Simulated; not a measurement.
**Mo2 (singlet): PBE, r2SCAN, PBE0, B3LYP, wB97M-V, B2PLYP, RPA-PBE over vertical spin and charge gaps, def2-TZVPP**

Aim: run Mo2 (singlet) with these functionals over vertical spin and charge gaps, and hold them against the top wave-function level at the same points.

The runs use an electronic-structure code, Gaussian basis; def2-TZVPP, all electrons in the functionals, frozen cores in the correlation of double hybrids and RPA.

To be run: PBE, r2SCAN, PBE0, B3LYP, wB97M-V, B2PLYP, RPA-PBE, at charge 0, singlet; charge 0, triplet; charge 1, doublet.

4 further runs of the same task are left out: 4 set aside as unsound or not needed.

### Step 1. What is computed

The geometry is a PBE0/def2-TZVP stationary point (not a proven minimum). No spin-orbit coupling is included. Elements past krypton take def2 core potentials.

2 atoms, charge 0, spin multiplicity 1.

Atoms are counted from 1 here; the program's logs count them from 0.

Bond lengths: Mo1–Mo2 1.887 Å.

No dispersion term is added; wB97M-V holds VV10 nonlocal correlation. B3LYP takes the VWN-RPA correlation.

The geometry shown and the zero of energy belong to the point charge 0, singlet. The yardstick, UCCSD(T), and other wave-function levels (R restricted, U unrestricted, valence and pair active spaces) come from earlier runs.

### Step 2. PBE, charge 0, singlet

File in.yaml:

```yaml
crystal:
  periodic: [false, false, false]
  atoms:
    - {symbol: Mo, position_ang: [0.000000, 0.000000, 0.000000]}
    - {symbol: Mo, position_ang: [0.000000, 0.000000, 1.887200]}
basis:
  gaussian: {orbitals: def2-TZVPP}
magnetization: {spin_polarized: true, initial_magnetization: 0}
hamiltonian: {xc: {name: PBE}}
output: {orbitals: {seedname: orbitals}}
```

Run with:

```
$ dft run in.yaml --threads 1 --pin off --events-out ev --progress --plain --max-ram 4096MiB --backend cpu
```

Log:

```text
Functional definition: PBE
  name "PBE"
  cite "Perdew, Burke & Ernzerhof, Phys. Rev. Lett. 77, 3865 (1996) doi:10.1103/PhysRevLett.77.3865"
  parent pbe
  parameter kappa = 0.804
  parameter beta = 0.06672455060314922
  exchange = pbe_x(kappa = kappa, mu = beta*pi^2/3)
  correlation = pbe_c(beta = beta)
598 factors; their error is unknown
mean field evaluation 1: about -3701.0144 eV, gradient 5.1e1 eV
mean field evaluation 2: about -3566.5029 eV, gradient 1.4e2 eV
mean field evaluation 4: about -3711.2475 eV, gradient 8.8e0 eV
mean field evaluation 8: about -3711.5491 eV, gradient 3.2e-2 eV
mean field evaluation 16: about -3711.5427 eV, gradient 1.3e-5 eV
mean field evaluation 32: about -3711.5455 eV, gradient 1.3e-5 eV
mean field evaluation 64: about -3711.5455 eV, gradient 7.4e-6 eV
mean field -3711.54554570 eV, -136.3967830285 hartree, gradient 7.4e-6 eV, S^2 0.163320; 7 other end points of the search recorded, 0 dependent functions left out
reference -3711.54557584 eV, -136.3967841360 hartree; 14, 14 occupied and 98, 98 virtual orbitals, 598 factors
Total energy: -3711.54557584 eV, -136.3967841360 hartree
```

Run time: 18 s. Hardware: 1 thread of AMD EPYC 7R13, shared host; peak memory 0.26 GiB.

From the report: ⟨S²⟩ of the determinant 0.163 (pure singlet: 0.00).

### Step 3. PBE, charge 0, triplet

Changes to in.yaml since step 2:

```diff
@@ -7,3 +7,3 @@
   gaussian: {orbitals: def2-TZVPP}
-magnetization: {spin_polarized: true, initial_magnetization: 0}
+magnetization: {spin_polarized: true, initial_magnetization: 2}
 hamiltonian: {xc: {name: PBE}}
```

Run with:

```
$ dft run in.yaml --threads 2 --pin off --events-out ev --progress --plain --max-ram 24576MiB --backend cuda --devices 0, --max-vram 18GiB
```

Log, shortened:

```text
Functional definition: PBE
  name "PBE"
  cite "Perdew, Burke & Ernzerhof, Phys. Rev. Lett. 77, 3865 (1996) doi:10.1103/PhysRevLett.77.3865"
  parent pbe
[...]
598 factors; their error is unknown
[...]
mean field -3710.10011373 eV, -136.3436643833 hartree, gradient 1.6e-6 eV, S^2 2.002359; 10 other end points of the search recorded, 0 dependent functions left out
reference -3710.10014356 eV, -136.3436654797 hartree; 15, 13 occupied and 97, 99 virtual orbitals, 598 factors
Total energy: -3710.10014356 eV, -136.3436654797 hartree
```

Wall time 18 s (1 × H100 (card shared with other runs) with 2 threads of AMD EPYC 7R13, shared host); peak host memory 0.78 GiB.

From the report: ⟨S²⟩ of the determinant 2.002 (pure triplet: 2.00).

From charge 0, singlet: +1.445 eV.

### Step 4. PBE, charge 1, doublet

Changes to in.yaml since step 3:

```diff
@@ -7,3 +7,4 @@
   gaussian: {orbitals: def2-TZVPP}
-magnetization: {spin_polarized: true, initial_magnetization: 2}
+total_charge: 1
+magnetization: {spin_polarized: true, initial_magnetization: 1}
 hamiltonian: {xc: {name: PBE}}
```

The command is unchanged.

Log, shortened:

```text
Functional definition: PBE
  name "PBE"
  cite "Perdew, Burke & Ernzerhof, Phys. Rev. Lett. 77, 3865 (1996) doi:10.1103/PhysRevLett.77.3865"
  parent pbe
[...]
598 factors; their error is unknown
[...]
mean field -3704.60175714 eV, -136.1416035056 hartree, gradient 6.5e-6 eV, S^2 0.826257; 16 other end points of the search recorded, 0 dependent functions left out
reference -3704.60180497 eV, -136.1416052633 hartree; 14, 13 occupied and 98, 99 virtual orbitals, 598 factors
Total energy: -3704.60180497 eV, -136.1416052633 hartree
```

Run time: 22 s. Hardware: 1 × H100 (card shared with other runs) with 2 threads of AMD EPYC 7R13, shared host; peak host memory 0.79 GiB.

From the report: ⟨S²⟩ of the determinant 0.826 (pure doublet: 0.75).

From charge 0, singlet: +6.944 eV.

### Step 5. r2SCAN, charge 0, singlet

File in.yaml:

```yaml
crystal:
  periodic: [false, false, false]
  atoms:
    - {symbol: Mo, position_ang: [0.000000, 0.000000, 0.000000]}
    - {symbol: Mo, position_ang: [0.000000, 0.000000, 1.887200]}
basis:
  gaussian: {orbitals: def2-TZVPP}
magnetization: {spin_polarized: true, initial_magnetization: 0}
hamiltonian: {xc: {name: r2SCAN}}
```

Run with:

```
$ dft run in.yaml --threads 1 --pin off --events-out ev --progress --plain --max-ram 4096MiB --backend cpu
```

Log, shortened:

```text
Functional definition: r2SCAN
  name "r2SCAN"
  cite "Furness, Kaplan, Ning, Perdew & Sun, J. Phys. Chem. Lett. 11, 8208 (2020) doi:10.1021/acs.jpclett.0c02405"
  cite "Furness, Kaplan, Ning, Perdew & Sun, J. Phys. Chem. Lett. 11, 9248 (2020) doi:10.1021/acs.jpclett.0c03077"
  parent r2scan
[...]
598 factors; their error is unknown
[...]
mean field -3711.25227780 eV, -136.3860056319 hartree, gradient 1.1e-5 eV, S^2 1.451376; 9 other end points of the search recorded, 0 dependent functions left out
reference -3711.25230127 eV, -136.3860064944 hartree; 14, 14 occupied and 98, 98 virtual orbitals, 598 factors
Total energy: -3711.25230127 eV, -136.3860064944 hartree
```

Wall time 57 s (1 thread of AMD EPYC 7R13, shared host); peak memory 0.36 GiB.

From the report: ⟨S²⟩ of the determinant 1.451 (pure singlet: 0.00). The determinant is far from a pure spin state, so its energy mixes those of several spin states (harmless only where they are near-degenerate, as at dissociation).

### Step 6. r2SCAN, charge 0, triplet

Changes to in.yaml since step 5:

```diff
@@ -7,3 +7,3 @@
   gaussian: {orbitals: def2-TZVPP}
-magnetization: {spin_polarized: true, initial_magnetization: 0}
+magnetization: {spin_polarized: true, initial_magnetization: 2}
 hamiltonian: {xc: {name: r2SCAN}}
```

Run with:

```
$ dft run in.yaml --threads 2 --pin off --events-out ev --progress --plain --max-ram 24576MiB --backend cuda --devices 0, --max-vram 18GiB
```

Log, shortened:

```text
Functional definition: r2SCAN
  name "r2SCAN"
  cite "Furness, Kaplan, Ning, Perdew & Sun, J. Phys. Chem. Lett. 11, 8208 (2020) doi:10.1021/acs.jpclett.0c02405"
  cite "Furness, Kaplan, Ning, Perdew & Sun, J. Phys. Chem. Lett. 11, 9248 (2020) doi:10.1021/acs.jpclett.0c03077"
  parent r2scan
[...]
598 factors; their error is unknown
[...]
mean field -3709.89291027 eV, -136.3360497968 hartree, gradient 6.8e-6 eV, S^2 2.523575; 20 other end points of the search recorded, 0 dependent functions left out
reference -3709.89293357 eV, -136.3360506529 hartree; 15, 13 occupied and 97, 99 virtual orbitals, 598 factors
Total energy: -3709.89293357 eV, -136.3360506529 hartree
```

It took 25 s on 1 × H100 (card shared with other runs) with 2 threads of AMD EPYC 7R13, shared host; peak host memory 0.84 GiB.

From the report: ⟨S²⟩ of the determinant 2.524 (pure triplet: 2.00). The determinant is far from a pure spin state, so its energy mixes those of several spin states (harmless only where they are near-degenerate, as at dissociation).

From charge 0, singlet: +1.359 eV.

### Step 7. r2SCAN, charge 1, doublet

Changes to in.yaml since step 6:

```diff
@@ -7,3 +7,4 @@
   gaussian: {orbitals: def2-TZVPP}
-magnetization: {spin_polarized: true, initial_magnetization: 2}
+total_charge: 1
+magnetization: {spin_polarized: true, initial_magnetization: 1}
 hamiltonian: {xc: {name: r2SCAN}}
```

Same command.

Log, shortened:

```text
Functional definition: r2SCAN
  name "r2SCAN"
  cite "Furness, Kaplan, Ning, Perdew & Sun, J. Phys. Chem. Lett. 11, 8208 (2020) doi:10.1021/acs.jpclett.0c02405"
  cite "Furness, Kaplan, Ning, Perdew & Sun, J. Phys. Chem. Lett. 11, 9248 (2020) doi:10.1021/acs.jpclett.0c03077"
  parent r2scan
[...]
598 factors; their error is unknown
[...]
mean field -3704.37134580 eV, -136.1331360450 hartree, gradient 2.0e-5 eV, S^2 1.836851; 23 other end points of the search recorded, 0 dependent functions left out
reference -3704.37136739 eV, -136.1331368383 hartree; 14, 13 occupied and 98, 99 virtual orbitals, 598 factors
Total energy: -3704.37136739 eV, -136.1331368383 hartree
```

It took 32 s on 1 × H100 (card shared with other runs) with 2 threads of AMD EPYC 7R13, shared host; peak host memory 0.85 GiB.

From the report: ⟨S²⟩ of the determinant 1.837 (pure doublet: 0.75). The determinant is far from a pure spin state, so its energy mixes those of several spin states (harmless only where they are near-degenerate, as at dissociation).

From charge 0, singlet: +6.881 eV.

### Step 8. PBE0, charge 0, singlet

File in.yaml:

```yaml
crystal:
  periodic: [false, false, false]
  atoms:
    - {symbol: Mo, position_ang: [0.000000, 0.000000, 0.000000]}
    - {symbol: Mo, position_ang: [0.000000, 0.000000, 1.887200]}
basis:
  gaussian: {orbitals: def2-TZVPP}
magnetization: {spin_polarized: true, initial_magnetization: 0}
hamiltonian: {xc: {name: PBE0}}
output: {orbitals: {seedname: orbitals}}
```

Run with:

```
$ dft run in.yaml --threads 1 --pin off --events-out ev --progress --plain --max-ram 4096MiB --backend cpu
```

Log, shortened:

```text
Functional definition: PBE0
  name "PBE0"
  cite "Adamo & Barone, J. Chem. Phys. 110, 6158 (1999) doi:10.1063/1.478522"
  cite "Perdew, Burke & Ernzerhof, Phys. Rev. Lett. 77, 3865 (1996) doi:10.1103/PhysRevLett.77.3865"
  parent pbe
[...]
738 factors; their error is unknown
[...]
mean field -3708.58649462 eV, -136.2880399069 hartree, gradient 2.7e-5 eV, S^2 1.557172; 15 other end points of the search recorded, 0 dependent functions left out
reference -3708.58651899 eV, -136.2880408027 hartree; 14, 14 occupied and 98, 98 virtual orbitals, 738 factors
Total energy: -3708.58651899 eV, -136.2880408027 hartree
```

Wall time 41 s (1 thread of AMD EPYC 7R13, shared host); peak memory 0.35 GiB.

From the report: ⟨S²⟩ of the determinant 1.557 (pure singlet: 0.00). The determinant is far from a pure spin state, so its energy mixes those of several spin states (harmless only where they are near-degenerate, as at dissociation).

### Step 9. PBE0, charge 0, triplet

Changes to in.yaml since step 8:

```diff
@@ -7,3 +7,3 @@
   gaussian: {orbitals: def2-TZVPP}
-magnetization: {spin_polarized: true, initial_magnetization: 0}
+magnetization: {spin_polarized: true, initial_magnetization: 2}
 hamiltonian: {xc: {name: PBE0}}
```

Run with:

```
$ dft run in.yaml --threads 2 --pin off --events-out ev --progress --plain --max-ram 24576MiB --backend cuda --devices 0, --max-vram 18GiB
```

Log, shortened:

```text
Functional definition: PBE0
  name "PBE0"
  cite "Adamo & Barone, J. Chem. Phys. 110, 6158 (1999) doi:10.1063/1.478522"
  cite "Perdew, Burke & Ernzerhof, Phys. Rev. Lett. 77, 3865 (1996) doi:10.1103/PhysRevLett.77.3865"
  parent pbe
[...]
738 factors; their error is unknown
[...]
mean field -3707.29366635 eV, -136.2405293445 hartree, gradient 4.8e-6 eV, S^2 2.555560; 14 other end points of the search recorded, 0 dependent functions left out
reference -3707.29368931 eV, -136.2405301882 hartree; 15, 13 occupied and 97, 99 virtual orbitals, 738 factors
Total energy: -3707.29368931 eV, -136.2405301882 hartree
```

Run time: 13 s. Hardware: 1 × H100 (card shared with other runs) with 2 threads of AMD EPYC 7R13, shared host; peak host memory 0.79 GiB.

From the report: ⟨S²⟩ of the determinant 2.556 (pure triplet: 2.00). The determinant is far from a pure spin state, so its energy mixes those of several spin states (harmless only where they are near-degenerate, as at dissociation).

From charge 0, singlet: +1.293 eV.

### Step 10. PBE0, charge 1, doublet

Changes to in.yaml since step 9:

```diff
@@ -7,3 +7,4 @@
   gaussian: {orbitals: def2-TZVPP}
-magnetization: {spin_polarized: true, initial_magnetization: 2}
+total_charge: 1
+magnetization: {spin_polarized: true, initial_magnetization: 1}
 hamiltonian: {xc: {name: PBE0}}
```

Same command.

Log, shortened:

```text
Functional definition: PBE0
  name "PBE0"
  cite "Adamo & Barone, J. Chem. Phys. 110, 6158 (1999) doi:10.1063/1.478522"
  cite "Perdew, Burke & Ernzerhof, Phys. Rev. Lett. 77, 3865 (1996) doi:10.1103/PhysRevLett.77.3865"
  parent pbe
[...]
738 factors; their error is unknown
[...]
mean field -3701.86632774 eV, -136.0410783294 hartree, gradient 1.7e-5 eV, S^2 2.064536; 14 other end points of the search recorded, 0 dependent functions left out
reference -3701.86636300 eV, -136.0410796250 hartree; 14, 13 occupied and 98, 99 virtual orbitals, 738 factors
Total energy: -3701.86636300 eV, -136.0410796250 hartree
```

Wall time 21 s (1 × H100 (card shared with other runs) with 2 threads of AMD EPYC 7R13, shared host); peak host memory 0.81 GiB.

From the report: ⟨S²⟩ of the determinant 2.065 (pure doublet: 0.75). The determinant is far from a pure spin state, so its energy mixes those of several spin states (harmless only where they are near-degenerate, as at dissociation).

From charge 0, singlet: +6.720 eV.

### Step 11. B3LYP, charge 0, singlet

File in.yaml:

```yaml
crystal:
  periodic: [false, false, false]
  atoms:
    - {symbol: Mo, position_ang: [0.000000, 0.000000, 0.000000]}
    - {symbol: Mo, position_ang: [0.000000, 0.000000, 1.887200]}
basis:
  gaussian: {orbitals: def2-TZVPP}
magnetization: {spin_polarized: true, initial_magnetization: 0}
hamiltonian: {xc: {name: B3LYP}}
```

Run with:

```
$ dft run in.yaml --threads 1 --pin off --events-out ev --progress --plain --max-ram 4096MiB --backend cpu
```

Log, shortened:

```text
Functional definition: B3LYP
  name "B3LYP"
  cite "Stephens, Devlin, Chabalowski & Frisch, J. Phys. Chem. 98, 11623 (1994) doi:10.1021/j100096a001"
  cite "Becke, Phys. Rev. A 38, 3098 (1988) doi:10.1103/PhysRevA.38.3098"
  cite "Lee, Yang & Parr, Phys. Rev. B 37, 785 (1988) doi:10.1103/PhysRevB.37.785"
  cite "Vosko, Wilk & Nusair, Can. J. Phys. 58, 1200 (1980) doi:10.1139/p80-159"
[...]
724 factors; their error is unknown
[...]
mean field -3710.54335250 eV, -136.3599531077 hartree, gradient 1.3e-5 eV, S^2 0.969059; 9 other end points of the search recorded, 0 dependent functions left out
reference -3710.54351849 eV, -136.3599592079 hartree; 14, 14 occupied and 98, 98 virtual orbitals, 724 factors
Total energy: -3710.54351849 eV, -136.3599592079 hartree
```

It took 36 s on 1 thread of AMD EPYC 7R13, shared host; peak memory 0.32 GiB.

From the report: ⟨S²⟩ of the determinant 0.969 (pure singlet: 0.00). The determinant is far from a pure spin state, so its energy mixes those of several spin states (harmless only where they are near-degenerate, as at dissociation).

### Step 12. B3LYP, charge 0, triplet

Changes to in.yaml since step 11:

```diff
@@ -7,3 +7,3 @@
   gaussian: {orbitals: def2-TZVPP}
-magnetization: {spin_polarized: true, initial_magnetization: 0}
+magnetization: {spin_polarized: true, initial_magnetization: 2}
 hamiltonian: {xc: {name: B3LYP}}
```

Run with:

```
$ dft run in.yaml --threads 2 --pin off --events-out ev --progress --plain --max-ram 24576MiB --backend cuda --devices 0, --max-vram 18GiB
```

Log, shortened:

```text
Functional definition: B3LYP
  name "B3LYP"
  cite "Stephens, Devlin, Chabalowski & Frisch, J. Phys. Chem. 98, 11623 (1994) doi:10.1021/j100096a001"
  cite "Becke, Phys. Rev. A 38, 3098 (1988) doi:10.1103/PhysRevA.38.3098"
  cite "Lee, Yang & Parr, Phys. Rev. B 37, 785 (1988) doi:10.1103/PhysRevB.37.785"
  cite "Vosko, Wilk & Nusair, Can. J. Phys. 58, 1200 (1980) doi:10.1139/p80-159"
[...]
724 factors; their error is unknown
[...]
mean field -3709.32093137 eV, -136.3150299598 hartree, gradient 8.5e-6 eV, S^2 2.221656; 7 other end points of the search recorded, 0 dependent functions left out
reference -3709.32109663 eV, -136.3150360329 hartree; 15, 13 occupied and 97, 99 virtual orbitals, 724 factors
Total energy: -3709.32109663 eV, -136.3150360329 hartree
```

It took 8 s on 1 × H100 (card shared with other runs) with 2 threads of AMD EPYC 7R13, shared host; peak host memory 0.81 GiB.

From the report: ⟨S²⟩ of the determinant 2.222 (pure triplet: 2.00).

From charge 0, singlet: +1.222 eV.

### Step 13. B3LYP, charge 1, doublet

Changes to in.yaml since step 12:

```diff
@@ -7,3 +7,4 @@
   gaussian: {orbitals: def2-TZVPP}
-magnetization: {spin_polarized: true, initial_magnetization: 2}
+total_charge: 1
+magnetization: {spin_polarized: true, initial_magnetization: 1}
 hamiltonian: {xc: {name: B3LYP}}
```

Same command.

Log, shortened:

```text
Functional definition: B3LYP
  name "B3LYP"
  cite "Stephens, Devlin, Chabalowski & Frisch, J. Phys. Chem. 98, 11623 (1994) doi:10.1021/j100096a001"
  cite "Becke, Phys. Rev. A 38, 3098 (1988) doi:10.1103/PhysRevA.38.3098"
  cite "Lee, Yang & Parr, Phys. Rev. B 37, 785 (1988) doi:10.1103/PhysRevB.37.785"
  cite "Vosko, Wilk & Nusair, Can. J. Phys. 58, 1200 (1980) doi:10.1139/p80-159"
[...]
724 factors; their error is unknown
[...]
mean field -3703.69435048 eV, -136.1082569261 hartree, gradient 1.6e-5 eV, S^2 1.697727; 14 other end points of the search recorded, 0 dependent functions left out
reference -3703.69454249 eV, -136.1082639822 hartree; 14, 13 occupied and 98, 99 virtual orbitals, 724 factors
Total energy: -3703.69454249 eV, -136.1082639822 hartree
```

It took 24 s on 1 × H100 (card shared with other runs) with 2 threads of AMD EPYC 7R13, shared host; peak host memory 0.81 GiB.

From the report: ⟨S²⟩ of the determinant 1.698 (pure doublet: 0.75). The determinant is far from a pure spin state, so its energy mixes those of several spin states (harmless only where they are near-degenerate, as at dissociation).

From charge 0, singlet: +6.849 eV.

### Step 14. wB97M-V, charge 0, singlet

File in.yaml:

```yaml
crystal:
  periodic: [false, false, false]
  atoms:
    - {symbol: Mo, position_ang: [0.000000, 0.000000, 0.000000]}
    - {symbol: Mo, position_ang: [0.000000, 0.000000, 1.887200]}
basis:
  gaussian: {orbitals: def2-TZVPP}
magnetization: {spin_polarized: true, initial_magnetization: 0}
hamiltonian: {xc: {name: wB97M-V}}
output: {orbitals: {seedname: orbitals}}
```

Run with:

```
$ dft run in.yaml --threads 1 --pin off --events-out ev --progress --plain --max-ram 4096MiB --backend cpu
```

Log, shortened:

```text
Functional definition: wB97M-V
  name "wB97M-V"
  cite "Mardirossian & Head-Gordon, J. Chem. Phys. 144, 214110 (2016) doi:10.1063/1.4952647"
  cite "Becke, J. Chem. Phys. 107, 8554 (1997) doi:10.1063/1.475007"
  cite "Vydrov & Van Voorhis, J. Chem. Phys. 133, 244103 (2010) doi:10.1063/1.3521275"
  # Of w^i u^j: cxij and so on, Table III.
[...]
  gx(w, u) = 1 - cx + cx01*u + cx10*w
  gss(w, u) = css00 + css04*u^4 + css10*w + css20*w^2 + css43*w^4*u^3
  gos(w, u) = cos00 + cos10*w + (cos20 + cos21*u)*w^2 + (cos60 + cos61*u)*w^6
[...]
      + integral(e_c_pw_mod_opposite_spin*gos(b97_w_opposite, b97_u_opposite)) + vv10(b, c)
652 factors; their error is unknown
142 factors; integrals over basis functions are off by at most 1.3e-4 eV
[...]
mean field -3703.28802625 eV, -136.0933247861 hartree, gradient 1.5e-5 eV, S^2 1.513269; 11 other end points of the search recorded, 0 dependent functions left out
reference -3703.28805935 eV, -136.0933260023 hartree; 14, 14 occupied and 98, 98 virtual orbitals, 652 factors
Total energy: -3703.28805935 eV, -136.0933260023 hartree
```

It took 3 min on 1 thread of AMD EPYC 7R13, shared host; peak memory 0.53 GiB.

From the report: ⟨S²⟩ of the determinant 1.513 (pure singlet: 0.00). The determinant is far from a pure spin state, so its energy mixes those of several spin states (harmless only where they are near-degenerate, as at dissociation).

### Step 15. wB97M-V, charge 0, triplet

Changes to in.yaml since step 14:

```diff
@@ -7,3 +7,3 @@
   gaussian: {orbitals: def2-TZVPP}
-magnetization: {spin_polarized: true, initial_magnetization: 0}
+magnetization: {spin_polarized: true, initial_magnetization: 2}
 hamiltonian: {xc: {name: wB97M-V}}
```

Run with:

```
$ dft run in.yaml --threads 2 --pin off --events-out ev --progress --plain --max-ram 24576MiB --backend cuda --devices 0, --max-vram 18GiB
```

Log, shortened:

```text
Functional definition: wB97M-V
  name "wB97M-V"
  cite "Mardirossian & Head-Gordon, J. Chem. Phys. 144, 214110 (2016) doi:10.1063/1.4952647"
  cite "Becke, J. Chem. Phys. 107, 8554 (1997) doi:10.1063/1.475007"
  cite "Vydrov & Van Voorhis, J. Chem. Phys. 133, 244103 (2010) doi:10.1063/1.3521275"
  # Of w^i u^j: cxij and so on, Table III.
[...]
  gx(w, u) = 1 - cx + cx01*u + cx10*w
  gss(w, u) = css00 + css04*u^4 + css10*w + css20*w^2 + css43*w^4*u^3
  gos(w, u) = cos00 + cos10*w + (cos20 + cos21*u)*w^2 + (cos60 + cos61*u)*w^6
[...]
      + integral(e_c_pw_mod_opposite_spin*gos(b97_w_opposite, b97_u_opposite)) + vv10(b, c)
652 factors; their error is unknown
142 factors; integrals over basis functions are off by at most 1.3e-4 eV
[...]
mean field -3702.10838643 eV, -136.0499738222 hartree, gradient 6.0e-6 eV, S^2 3.348011; 21 other end points of the search recorded, 0 dependent functions left out
reference -3702.10841865 eV, -136.0499750061 hartree; 15, 13 occupied and 97, 99 virtual orbitals, 652 factors
Total energy: -3702.10841865 eV, -136.0499750061 hartree
```

Run time: 55 s. Hardware: 1 × H100 (card shared with other runs) with 2 threads of AMD EPYC 7R13, shared host; peak host memory 0.97 GiB.

From the report: ⟨S²⟩ of the determinant 3.348 (pure triplet: 2.00). The determinant is far from a pure spin state, so its energy mixes those of several spin states (harmless only where they are near-degenerate, as at dissociation).

From charge 0, singlet: +1.180 eV.

[end of part 1 of 2]
